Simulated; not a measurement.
**Ca: other elements on the same sites**

Aim: put other elements on the sites of Ca (Ca → Zn; Ca → Be), relax each crystal within the symmetry of the start, and see how size, gap and stability follow.

Computed with an electronic-structure code (DFT PBE, scalar-relativistic, plane waves, PAW, unless a step's input says otherwise).

4 further runs of the same task are left out: 1 for a known fault of the program, 3 set aside as unsound or not needed.

### 1 Starting point

Symmetry: P6_3/mmc, No. 194, hexagonal system. Conventional cell: a = 3.902 Å, b = 3.902 Å, c = 12.809 Å, α = 90.00°, β = 90.00°, γ = 120.00°. Around Ca (site symmetry -3m) lie 12 Ca at 3.90 to 3.92 Å. Around Ca (site symmetry -6m2) lie 12 Ca at 3.90 to 3.92 Å.

As a file:

```
Ca
1.0
     3.90221    0.00000    0.00000
    -1.95110    3.37941    0.00000
     0.00000    0.00000   12.80856
Ca
4
Direct
  0.00000 0.00000 0.00000
  0.33333 0.66667 0.25000
  0.00000 0.00000 0.50000
  0.66667 0.33333 0.75000
```

It goes back to an entry of the Materials Project, which need not be the stable form.

It is the result of an earlier relaxation at this level (volume 42.23 Å³/atom; gap on the mesh: none (metal)).

### 2 Ca → Zn: the starting cell

Zn starts from the relaxed positions of Ca, with all lengths scaled by 0.779, a guess from tabulated radii.

### 3 Quick check of gap, pressure and forces (Zn)

Input file input.yaml:

```yaml
crystal:
  lattice:
    - [3.0381364465, 0.0, 0.0]
    - [-1.5190682232, 2.6311033428, 0.0]
    - [0.0, 0.0, 9.9723438018]
  atoms:
    - { symbol: Zn, position: [0.0, 0.0, 0.0] }
    - { symbol: Zn, position: [0.3333333333, 0.6666666667, 0.25] }
    - { symbol: Zn, position: [0.0, 0.0, 0.5] }
    - { symbol: Zn, position: [0.6666666667, 0.3333333333, 0.75] }
basis:
  ecutwfc: 420
kpoints:
  mp_grid: { grid: [6, 6, 2] }
hamiltonian:
  xc: pbe
scf:
  occupations: { method: gaussian, width: 0.1 }
output:
  forces: true
  stress: true
  eigenvalues: true
```

Launch:

```bash
$ dft run input.yaml --threads 1 --pin off --max-ram 2560MiB --backend cpu --events-out ev --progress --plain --runs-dir out
```

The program printed (excerpt; [...] marks lines left out):

```text
Warning: RAYON_NUM_THREADS=1 ignored (pool sized by the plan → 1); use --threads N
[...]
Pseudopotentials: kind: paw
Pseudopotential: Zn, paw, valence charge 12, recommended cutoff 420 eV (normal), Zn.paw
Functional definition: PBE
[...]
Crystal: 4 atoms, lattice volume = 79.715 Å³
Basis set: ecut = 420 eV, 1557 PW (Γ), exchange–correlation on 48×48×144 points (8 copies of the dense FFT grid, shifted against one another)
Bands: 29, of which v1, the nominal top of the filled ones, is band 24 counted from 1 (23 counted from 0)
Symmetry: 24 space group operations
Space group: P63/mmc (ITA 194), of the structure as read, at distance tolerance 4.3e-5 Å
k-points: 14 of 72
[...]
SCF converged after 8 iterations
Free energy (F): -13275.138336 eV
[...]
E sigma→0 (E₀):  -13275.133683 eV
Entropy (-TS):   -0.009306 eV (-2.327 meV/atom)
Fermi energy:    7.479718 eV
[...]
--- Forces (eV/Å), atoms counted from 1 ---
  atom   1  Zn     0.00000000    -0.00000000    -0.00000000
  atom   2  Zn     0.00000000    -0.00000000     0.00000000
  atom   3  Zn     0.00000000    -0.00000000     0.00000000
  atom   4  Zn    -0.00000000     0.00000000     0.00000000
[...]
--- Stress (GPa, compression-positive) ---
       -8.976743       0.000000       0.000000
        0.000000      -8.976743       0.000000
        0.000000       0.000000      -5.981138
  P = ⅓ Tr σ = -7.9782 GPa (-79.782 kbar)
--- Band table (eV; the first three rows and the last of 14) ---
[... band rows left out ...]
[...]
```

Run time: 1.7 s. Hardware: 1 thread of Arm Neoverse V2, shared host; peak memory 0.33 GiB.

Read-out: pressure -8.0 GPa, largest force 0.00 eV/Å, gap on this mesh none (metal). The gap decides the next run's mesh: 18×18×4 points.

### 4 The relaxation (Zn)

input.yaml: that of step 3 with these lines changed.

```diff
@@ -13,3 +13,3 @@
 kpoints:
-  mp_grid: { grid: [6, 6, 2] }
+  mp_grid: { grid: [18, 18, 4] }
 hamiltonian:
@@ -22 +22,6 @@
   eigenvalues: true
+relax:
+  adjacent_minimum: "off"
+  f_tol: 0.01
+  max_steps: 60
+  cell: { stress_tol: 0.1 }
```

Launch:

```bash
$ dft run input.yaml --threads 1 --pin off --max-ram 2560MiB --backend cpu --events-out ev --progress --plain --runs-dir out
```

The program printed:

```text
Warning: RAYON_NUM_THREADS=1 ignored (pool sized by the plan → 1); use --threads N
Engine: dft, aarch64-unknown-linux-gnu
Pseudopotentials: kind: paw
Pseudopotential: Zn, paw, valence charge 12, recommended cutoff 420 eV (normal), Zn.paw
Functional definition: PBE
  parameter kappa = 0.804
  parameter beta = 0.06672455060314922
  exchange = pbe_x(kappa = kappa, mu = beta*pi^2/3)
  correlation = pbe_c(beta = beta)
Crystal: 4 atoms, lattice volume = 79.715 Å³
Basis set: ecut = 420 eV, 1557 PW (Γ), exchange–correlation on 48×48×144 points (8 copies of the dense FFT grid, shifted against one another)
Bands: 29, of which v1, the nominal top of the filled ones, is band 24 counted from 1 (23 counted from 0)
Symmetry: 24 space group operations
Space group: P63/mmc (ITA 194), of the structure as read, at distance tolerance 4.3e-5 Å
k-points: 111 of 1296
Non-local potential: Zn, projectors of the file, l = 0: 2, l = 1: 2, l = 2: 3, l = 3: 1
PAW form: soft (Blöchl's): semilocal exchange-correlation on the pseudo side does not see the compensation charge
PAW one-centre angular grid: Zn, 590 points (default); XC on 64 Gauss nodes
Initial density: superposition of atomic densities (neutral atoms: chi_scale 0, normalization atom), corrected by the library's trained network
Initial wavefunctions: pseudopotential atomic-orbital guess
Functional: x = pbe(κ = 0.804, μ = 0.2195149727645171), c = pbe(β = 0.06672455060314922)
SCF iter   1: F=—  HF=-13275.283967 eV  |F-HF|=—  |Δ(HF+E_count)|=         —  Δρ=2.46e-3  dr2=2.99e-3  ethr=1.77e-3  ⟨swp⟩=6.2  Hψ=13310  notcnv=0
preconditioner: auto → Kerker (q_TF=auto, 2.507 Å⁻¹)  [metal: Δε(μ)=0.007 eV  Ē_g=9.930 eV  σ=0.100 eV  W_gap=0.04  n_scr=24 (ndim 8)  ℏωp=28.8 eV  f_vac=0.000  D(μ)=1.71/eV (n_scr^D=6)]
SCF iter   2: F=—  HF=-13275.281753 eV  |F-HF|=—  |Δ(HF+E_count)|=   2.21e-3  Δρ=1.07e-3  dr2=4.77e-4  ethr=6.24e-6  ⟨swp⟩=2.0  Hψ=6431  notcnv=0
SCF iter   3: F=—  HF=-13275.281368 eV  |F-HF|=—  |Δ(HF+E_count)|=   3.85e-4  Δρ=3.66e-4  dr2=1.23e-4  ethr=9.95e-7  ⟨swp⟩=2.0  Hψ=5630  notcnv=0  defer=1
SCF iter   4: F=—  HF=-13275.281424 eV  |F-HF|=—  |Δ(HF+E_count)|=   5.64e-5  Δρ=2.08e-4  dr2=3.63e-5  ethr=2.56e-7  ⟨swp⟩=2.0  Hψ=5819  notcnv=0  defer=1
SCF iter   5: F=—  HF=-13275.281429 eV  |F-HF|=—  |Δ(HF+E_count)|=   4.25e-6  Δρ=7.22e-5  dr2=3.19e-6  ethr=7.57e-8  ⟨swp⟩=2.0  Hψ=5821  notcnv=0  defer=1
SCF iter   6: F=—  HF=-13275.281428 eV  |F-HF|=—  |Δ(HF+E_count)|=   8.32e-7  Δρ=2.90e-5  dr2=3.70e-7  ethr=6.64e-9  ⟨swp⟩=2.0  Hψ=5786  notcnv=0  defer=1
SCF iter   7: F=-13275.281428 eV  HF=-13275.281428 eV  |F-HF|=8.88e-8  |Δ(HF+E_count)|=   2.31e-7  Δρ=1.55e-5  dr2=8.47e-8  ethr=2.08e-10  ⟨swp⟩=7.4  Hψ=16658  notcnv=0
SCF 1 converged in 7 iterations: F = -13275.281428 eV  dr2 = 8.47e-8
relax step   1: F+E_penalty+E_count = -13275.28142757 eV  Δ(F+E_penalty+E_count) = +0.000e0 eV  max|allowed force component| = 4.742e-17 eV/Å  Δτ_max = 0.0000 Å  P = -8.902 GPa  Ω = 79.715 Å³  (7 SCF iters, dr2 threshold 1.00e-7 eV, accepted)
Crystal: 4 atoms, lattice volume = 68.740 Å³
Basis set: ecut = 420 eV, 1351 PW (Γ), exchange–correlation on 48×48×144 points (8 copies of the dense FFT grid, shifted against one another)
Initial density: handed on by an earlier stage of this run
Initial wavefunctions: those handed on with the density
iter 1 solved again at ethr=1.08e-4 eV; its pass at ethr=3.10e-3 eV (dr2=5.17e-2 eV) is discarded
SCF iter   1: F=—  HF=-13275.850953 eV  |F-HF|=—  |Δ(HF+E_count)|=         —  Δρ=9.95e-3  dr2=5.28e-2  ethr=1.08e-4  ⟨swp⟩=1.2  Hψ=18824  notcnv=0
preconditioner: auto → Kerker (q_TF=auto, 2.570 Å⁻¹)  [metal: Δε(μ)=0.045 eV  Ē_g=10.455 eV  σ=0.100 eV  W_gap=0.24  n_scr=12 (ndim 8)  ℏωp=31.0 eV  f_vac=0.000  D(μ)=1.84/eV (n_scr^D=6)]
SCF iter   2: F=—  HF=-13275.838429 eV  |F-HF|=—  |Δ(HF+E_count)|=   1.25e-2  Δρ=2.76e-3  dr2=4.38e-3  ethr=1.08e-4  ⟨swp⟩=2.0  Hψ=6374  notcnv=0
SCF iter   3: F=—  HF=-13275.835458 eV  |F-HF|=—  |Δ(HF+E_count)|=   2.97e-3  Δρ=2.52e-3  dr2=4.86e-3  ethr=9.13e-6  ⟨swp⟩=2.0  Hψ=6248  notcnv=0
SCF iter   4: F=—  HF=-13275.833996 eV  |F-HF|=—  |Δ(HF+E_count)|=   1.46e-3  Δρ=8.66e-4  dr2=1.88e-4  ethr=9.13e-6  ⟨swp⟩=2.8  Hψ=5824  notcnv=0  defer=1
SCF iter   5: F=—  HF=-13275.834200 eV  |F-HF|=—  |Δ(HF+E_count)|=   2.05e-4  Δρ=1.53e-4  dr2=1.14e-5  ethr=3.92e-7  ⟨swp⟩=2.0  Hψ=5804  notcnv=0  defer=1
SCF iter   6: F=—  HF=-13275.834205 eV  |F-HF|=—  |Δ(HF+E_count)|=   4.35e-6  Δρ=1.30e-4  dr2=6.88e-6  ethr=2.38e-8  ⟨swp⟩=2.0  Hψ=5823  notcnv=0  defer=1
SCF iter   7: F=-13275.834201 eV  HF=-13275.834201 eV  |F-HF|=1.39e-7  |Δ(HF+E_count)|=   3.69e-6  Δρ=1.79e-5  dr2=1.64e-7  ethr=8.33e-10  ⟨swp⟩=6.0  Hψ=18723  notcnv=0
SCF 2 converged in 7 iterations: F = -13275.834201 eV  dr2 = 1.64e-7
relax step   2: F+E_penalty+E_count = -13275.83420127 eV  Δ(F+E_penalty+E_count) = -5.528e-1 eV  max|allowed force component| = 1.457e-16 eV/Å  Δτ_max = 0.0000 Å  P = -6.424 GPa  Ω = 68.740 Å³  energy of the carried Pulay correction = +4.813e-3 eV  (7 SCF iters, dr2 threshold 4.00e-7 eV, accepted)
Crystal: 4 atoms, lattice volume = 58.818 Å³
Basis set: ecut = 420 eV, 1153 PW (Γ), exchange–correlation on 48×48×144 points (8 copies of the dense FFT grid, shifted against one another)
iter 1 solved again at ethr=1.88e-4 eV; its pass at ethr=3.10e-3 eV (dr2=9.03e-2 eV) is discarded
SCF iter   1: F=—  HF=-13276.063348 eV  |F-HF|=—  |Δ(HF+E_count)|=         —  Δρ=1.49e-2  dr2=9.07e-2  ethr=1.88e-4  ⟨swp⟩=1.0  Hψ=19291  notcnv=0
preconditioner: auto → none  [metal: Δε(μ)=0.015 eV  Ē_g=11.282 eV  σ=0.100 eV  W_gap=0.09  n_scr=6 (ndim 8)  ℏωp=33.5 eV  f_vac=0.000  D(μ)=1.30/eV (n_scr^D=4)]
SCF iter   2: F=—  HF=-13276.044197 eV  |F-HF|=—  |Δ(HF+E_count)|=   1.92e-2  Δρ=6.36e-3  dr2=9.70e-3  ethr=1.88e-4  ⟨swp⟩=2.0  Hψ=6394  notcnv=0
SCF iter   3: F=—  HF=-13276.034505 eV  |F-HF|=—  |Δ(HF+E_count)|=   9.69e-3  Δρ=1.92e-3  dr2=1.98e-3  ethr=2.02e-5  ⟨swp⟩=2.0  Hψ=7198  notcnv=0  defer=73
SCF iter   4: F=—  HF=-13276.033811 eV  |F-HF|=—  |Δ(HF+E_count)|=   6.95e-4  Δρ=3.41e-4  dr2=4.92e-5  ethr=4.12e-6  ⟨swp⟩=2.9  Hψ=5843  notcnv=0  defer=73
SCF iter   5: F=—  HF=-13276.033827 eV  |F-HF|=—  |Δ(HF+E_count)|=   1.59e-5  Δρ=3.36e-4  dr2=5.71e-5  ethr=1.03e-7  ⟨swp⟩=2.0  Hψ=5819  notcnv=0  defer=73
SCF iter   6: F=-13276.033809 eV  HF=-13276.033809 eV  |F-HF|=4.15e-7  |Δ(HF+E_count)|=   1.74e-5  Δρ=2.19e-5  dr2=2.72e-7  ethr=8.33e-10  ⟨swp⟩=7.3  Hψ=21466  notcnv=0
SCF 3 converged in 6 iterations: F = -13276.033809 eV  dr2 = 2.72e-7
relax step   3: F+E_penalty+E_count = -13276.03380871 eV  Δ(F+E_penalty+E_count) = -1.996e-1 eV  max|allowed force component| = 1.388e-16 eV/Å  Δτ_max = 0.0000 Å  P = +1.565 GPa  Ω = 58.818 Å³  energy of the carried Pulay correction = +9.823e-3 eV  (6 SCF iters, dr2 threshold 4.00e-7 eV, accepted)
[... 12 lines left out ...]
relax step   4: F+E_penalty+E_count = -13276.03858293 eV  Δ(F+E_penalty+E_count) = -4.774e-3 eV  max|allowed force component| = 9.252e-17 eV/Å  Δτ_max = 0.0000 Å  P = -0.495 GPa  Ω = 60.521 Å³  energy of the carried Pulay correction = +8.911e-3 eV  (7 SCF iters, dr2 threshold 4.00e-7 eV, accepted)
[... 9 lines left out ...]
relax step   5: F+E_penalty+E_count = -13276.03997650 eV  Δ(F+E_penalty+E_count) = -1.394e-3 eV  max|allowed force component| = 7.401e-17 eV/Å  Δτ_max = 0.0000 Å  P = -0.066 GPa  Ω = 60.142 Å³  energy of the carried Pulay correction = +9.111e-3 eV  (5 SCF iters, dr2 threshold 4.00e-7 eV, accepted)
[... 10 lines left out ...]
relax step   6: F+E_penalty+E_count = -13276.04081410 eV  Δ(F+E_penalty+E_count) = -8.376e-4 eV  max|allowed force component| = 8.789e-17 eV/Å  Δτ_max = 0.0000 Å  P = +0.560 GPa  Ω = 59.700 Å³  energy of the carried Pulay correction = +9.341e-3 eV  (5 SCF iters, dr2 threshold 4.00e-7 eV, accepted)
[... 9 lines left out ...]
relax step   7: F+E_penalty+E_count = -13276.04127869 eV  Δ(F+E_penalty+E_count) = -4.646e-4 eV  max|allowed force component| = 3.053e-16 eV/Å  Δτ_max = 0.0000 Å  P = +0.166 GPa  Ω = 60.001 Å³  energy of the carried Pulay correction = +9.182e-3 eV  (5 SCF iters, dr2 threshold 4.00e-7 eV, accepted)
[... 10 lines left out ...]
relax step   8: F+E_penalty+E_count = -13276.04138483 eV  Δ(F+E_penalty+E_count) = -1.061e-4 eV  max|allowed force component| = 1.480e-16 eV/Å  Δτ_max = 0.0000 Å  P = +0.000 GPa  Ω = 60.197 Å³  energy of the carried Pulay correction = +9.075e-3 eV  (5 SCF iters, dr2 threshold 1.36e-7 eV, accepted)
Basis set: ecut = 420 eV, 1181 PW (Γ), exchange–correlation on 40×40×120 points (8 copies of the dense FFT grid, shifted against one another)
Initial wavefunctions: pseudopotential atomic-orbital guess (no wavefunctions were taken with the density)
iter 1 solved again at ethr=5.16e-8 eV; its pass at ethr=3.10e-3 eV (dr2=2.48e-5 eV) is discarded
SCF iter   1: F=—  HF=-13276.034155 eV  |F-HF|=—  |Δ(HF+E_count)|=         —  Δρ=4.44e-4  dr2=3.69e-5  ethr=5.16e-8  ⟨swp⟩=3.0  Hψ=22792  notcnv=0
preconditioner: auto → Kerker (q_TF=auto, 2.627 Å⁻¹)  [metal: Δε(μ)=0.030 eV  Ē_g=11.305 eV  σ=0.100 eV  W_gap=0.17  n_scr=12 (ndim 8)  ℏωp=33.2 eV  f_vac=0.000  D(μ)=1.64/eV (n_scr^D=6)]
SCF iter   2: F=—  HF=-13276.034165 eV  |F-HF|=—  |Δ(HF+E_count)|=   9.88e-6  Δρ=6.80e-4  dr2=1.34e-4  ethr=5.16e-8  ⟨swp⟩=2.0  Hψ=5897  notcnv=0
SCF iter   3: F=—  HF=-13276.034160 eV  |F-HF|=—  |Δ(HF+E_count)|=   4.17e-6  Δρ=1.42e-4  dr2=5.77e-6  ethr=5.16e-8  ⟨swp⟩=2.0  Hψ=5894  notcnv=0
SCF iter   4: F=—  HF=-13276.034148 eV  |F-HF|=—  |Δ(HF+E_count)|=   1.26e-5  Δρ=2.95e-5  dr2=1.45e-7  ethr=1.20e-8  ⟨swp⟩=2.0  Hψ=5892  notcnv=0
SCF iter   5: F=—  HF=-13276.034149 eV  |F-HF|=—  |Δ(HF+E_count)|=   1.09e-6  Δρ=7.41e-6  dr2=1.31e-8  ethr=3.01e-10  ⟨swp⟩=2.0  Hψ=5926  notcnv=0
SCF iter   6: F=—  HF=-13276.034149 eV  |F-HF|=—  |Δ(HF+E_count)|=   5.55e-9  Δρ=4.39e-6  dr2=4.50e-9  ethr=2.74e-11  ⟨swp⟩=2.0  Hψ=5896  notcnv=0
SCF iter   7: F=—  HF=-13276.034149 eV  |F-HF|=—  |Δ(HF+E_count)|=   1.26e-9  Δρ=1.40e-6  dr2=4.36e-10  ethr=9.37e-12  ⟨swp⟩=2.0  Hψ=5804  notcnv=0
SCF iter   8: F=-13276.034149 eV  HF=-13276.034149 eV  |F-HF|=0.00e0  |Δ(HF+E_count)|=  5.57e-10  Δρ=2.34e-7  dr2=2.34e-11  ethr=1.00e-12  ⟨swp⟩=4.7  Hψ=12512  notcnv=0
SCF 9 converged in 8 iterations: F = -13276.034149 eV  dr2 = 2.34e-11
relax step   9: F+E_penalty+E_count = -13276.03414899 eV  Δ(F+E_penalty+E_count) = +7.236e-3 eV  max|allowed force component| = 1.434e-16 eV/Å  Δτ_max = 0.0000 Å  P = -0.060 GPa  Ω = 60.197 Å³  stress off target by 6.23e-2 GPa  SCF on the basis re-selected at this cell (its energy is not comparable with the rows above)  (8 SCF iters)
basis re-selected at this cell: Δ(F+E_penalty+E_count) = +7.236e-3 eV, ΔP = -0.061 GPa vs the last step (what re-selecting the basis moved, of the pressure what is left beyond the Pulay correction that the steps carried, after the strain that the cell walked since its last selection, with what the two solves' SCF thresholds leave and, on support functions, any second-order correction that the steps lacked; it is no measure of the basis error at this ecutwfc). The dense FFT grid was sized anew with the basis: this SCF ran on 20×20×60 points, the steps before it on 24×24×72, so part of this shift can come from that change (see relax.cell in the input reference). This SCF's stress stands 6.23e-2 GPa from its target on what of the cell is left free (relax.cell.stress_tol is 1.00e-1 GPa) and its largest allowed force component is 1.43e-16 eV/Å (relax.f_tol is 1.00e-2 eV/Å): within both
SCF converged after 8 iterations
Free energy (F): -13276.034149 eV
Harris-Foulkes:  -13276.034149 eV  (|F-HF|=0.00e0)
Internal energy: -13276.025923 eV  (E = F + TS)
E sigma→0 (E₀):  -13276.030036 eV
Entropy (-TS):   -0.008226 eV (-2.057 meV/atom)
Fermi energy:    11.293270 eV
--- Per-component energies (eV) ---
  E_band       = 203.377627
  E_kinetic    = 523.919782
  E_local      = -6097.154911  (includes V_loc(G=0)·N_el)
  E_nonlocal   = 2442.817309
  E_hartree    = 2556.027358
  E_xc         = -550.794363
  E_vxc        = -210.397055  (∫ρ·V_xc dr)
  E_paw        = -7299.729540  (= ΣΔE_a)
  E_vpaw       = -1567.860670  (= ΣTr[D̂ρ^β])
  E_aug_tail   = -0.001376  (compensation charges beyond the density's cutoff)
  E_ewald      = -4851.110181
  E_smearing   = -0.008226  (= −TS)
  E_closure    = 0.000000  (closes the sum)
  Σ components = -13276.034149   (vs F -13276.034149, Δ=0.00e0)
--- Forces (eV/Å), atoms counted from 1 ---
  atom   1  Zn    -0.00000000     0.00000000    -0.00000000
  atom   2  Zn    -0.00000000    -0.00000000    -0.00000000
  atom   3  Zn    -0.00000000    -0.00000000     0.00000000
  atom   4  Zn    -0.00000000     0.00000000     0.00000000
  max |Σ_I F_I| component: 1.11e-16 eV/Å
--- Stress (GPa, compression-positive) ---
       -0.062253      -0.000000       0.000000
        0.000000      -0.062253      -0.000000
        0.000000      -0.000000      -0.056127
  P = ⅓ Tr σ = -0.0602 GPa (-0.602 kbar)
--- Band table (eV; the first three rows and the last of 111) ---
  k-point 0: bands = ["0.7379", "2.4140", "2.4240", "2.8028", "3.5209", "3.5209", "3.5252", "3.5252", "3.5713", "3.6241", "3.6241", "3.6372", "3.6372", "3.7088", "3.7111", "3.8396", "3.8396", "3.9638", "3.9638", "4.0513", "4.0513", "4.2012", "4.2012", "8.3638", "10.0889", "18.9767", "18.9789", "25.8681", "25.8681"]
  k-point 1: bands = ["0.8605", "1.7880", "2.7573", "2.8097", "3.5346", "3.5346", "3.5346", "3.5359", "3.5359", "3.5598", "3.6053", "3.6053", "3.6172", "3.6172", "3.8603", "3.8603", "3.9425", "3.9425", "4.0830", "4.0830", "4.1843", "4.1843", "4.4248", "7.1813", "11.5094", "16.2575", "21.8827", "25.9633", "25.9633"]
  k-point 2: bands = ["1.2216", "1.2216", "2.8169", "2.8169", "3.5344", "3.5344", "3.5602", "3.5602", "3.5602", "3.5602", "3.5797", "3.5797", "3.5797", "3.5797", "3.9024", "3.9024", "3.9024", "3.9024", "4.1392", "4.1392", "4.1392", "4.1392", "5.6652", "5.6652", "13.7502", "13.7502", "24.9375", "24.9375", "26.2299"]
  k-point 110: bands = ["3.1123", "3.1123", "3.2276", "3.2276", "3.3421", "3.3421", "3.4290", "3.4290", "3.5832", "3.5832", "3.5895", "3.5895", "3.8510", "3.8510", "3.9651", "3.9651", "4.1546", "4.1546", "4.2032", "4.2032", "10.5801", "10.5801", "10.8251", "10.8251", "10.8848", "10.8848", "14.2454", "14.2454", "14.4869"]
--- Relaxed structure (8 steps of the walk, 8 accepted, 1 SCFs on fresh bases) ---
  F+E_penalty+E_count = -13276.03414899 eV   max|allowed force component| = 1.434e-16 eV/Å   (the final SCF, on the basis selected at the relaxed cell)
  cell:  # Å, volume = 60.1971 Å³
    - [2.791082128703684, -2.652008077667669e-11, 0.0]
    - [-1.3955410643288748, 2.4171480275193984, 0.0]
    - [0.0, 0.0, 8.922768934326673]
  atoms:
    - { symbol: Zn, position: [-8.910026893505658e-34, -1.7079665644475007e-34, 3.62113332381728e-36] }
    - { symbol: Zn, position: [0.3333333333333333, 0.6666666666666669, 0.25000000000000006] }
    - { symbol: Zn, position: [-4.155640499927862e-34, -1.7079665643953375e-34, 0.5000000000000001] }
    - { symbol: Zn, position: [0.6666666666666667, 0.33333333333333337, 0.75] }
```

Run time: 1.9 min. Hardware: 1 thread of Arm Neoverse V2, shared host; peak memory 0.49 GiB.

The steps of the relaxation:

| step | energy from step 1 (eV/cell) | largest force component (eV/Å) | pressure (GPa) | volume (Å³) |
| --- | --- | --- | --- | --- |
| 1 | 0.0000 | 0.0000 | -8.90 | 79.72 |
| 2 | -0.5528 | 0.0000 | -6.42 | 68.74 |
| 3 | -0.7524 | 0.0000 | 1.57 | 58.82 |
| 4 | -0.7572 | 0.0000 | -0.49 | 60.52 |
| 5 | -0.7585 | 0.0000 | -0.07 | 60.14 |
| 6 | -0.7594 | 0.0000 | 0.56 | 59.70 |
| 7 | -0.7599 | 0.0000 | 0.17 | 60.00 |
| 8 | -0.7600 | 0.0000 | 0.00 | 60.20 |
| 9 | -0.7527 | 0.0000 | -0.06 | 60.20 |

Step 1 is the start. Step 9 repeats the geometry before it on a plane-wave basis chosen anew for that cell, so its energy need not be comparable with the rows above.

|  | before | after | change |
| --- | --- | --- | --- |
| a (Å) | 3.038 | 2.791 | -8.1 % |
| b (Å) | 3.038 | 2.791 | -8.1 % |
| c (Å) | 9.972 | 8.923 | -10.5 % |
| volume (Å³/atom) | 19.93 | 15.05 | -24.5 % |
| shortest distance (Å) | 3.038 | 2.752 | -9.4 % |
| space group (0.01 Å) | P6_3/mmc | P6_3/mmc | same |

The run keeps the 24 symmetry operations of the start, so it could not have lowered the symmetry.

(Continued in part 2 of 4.)
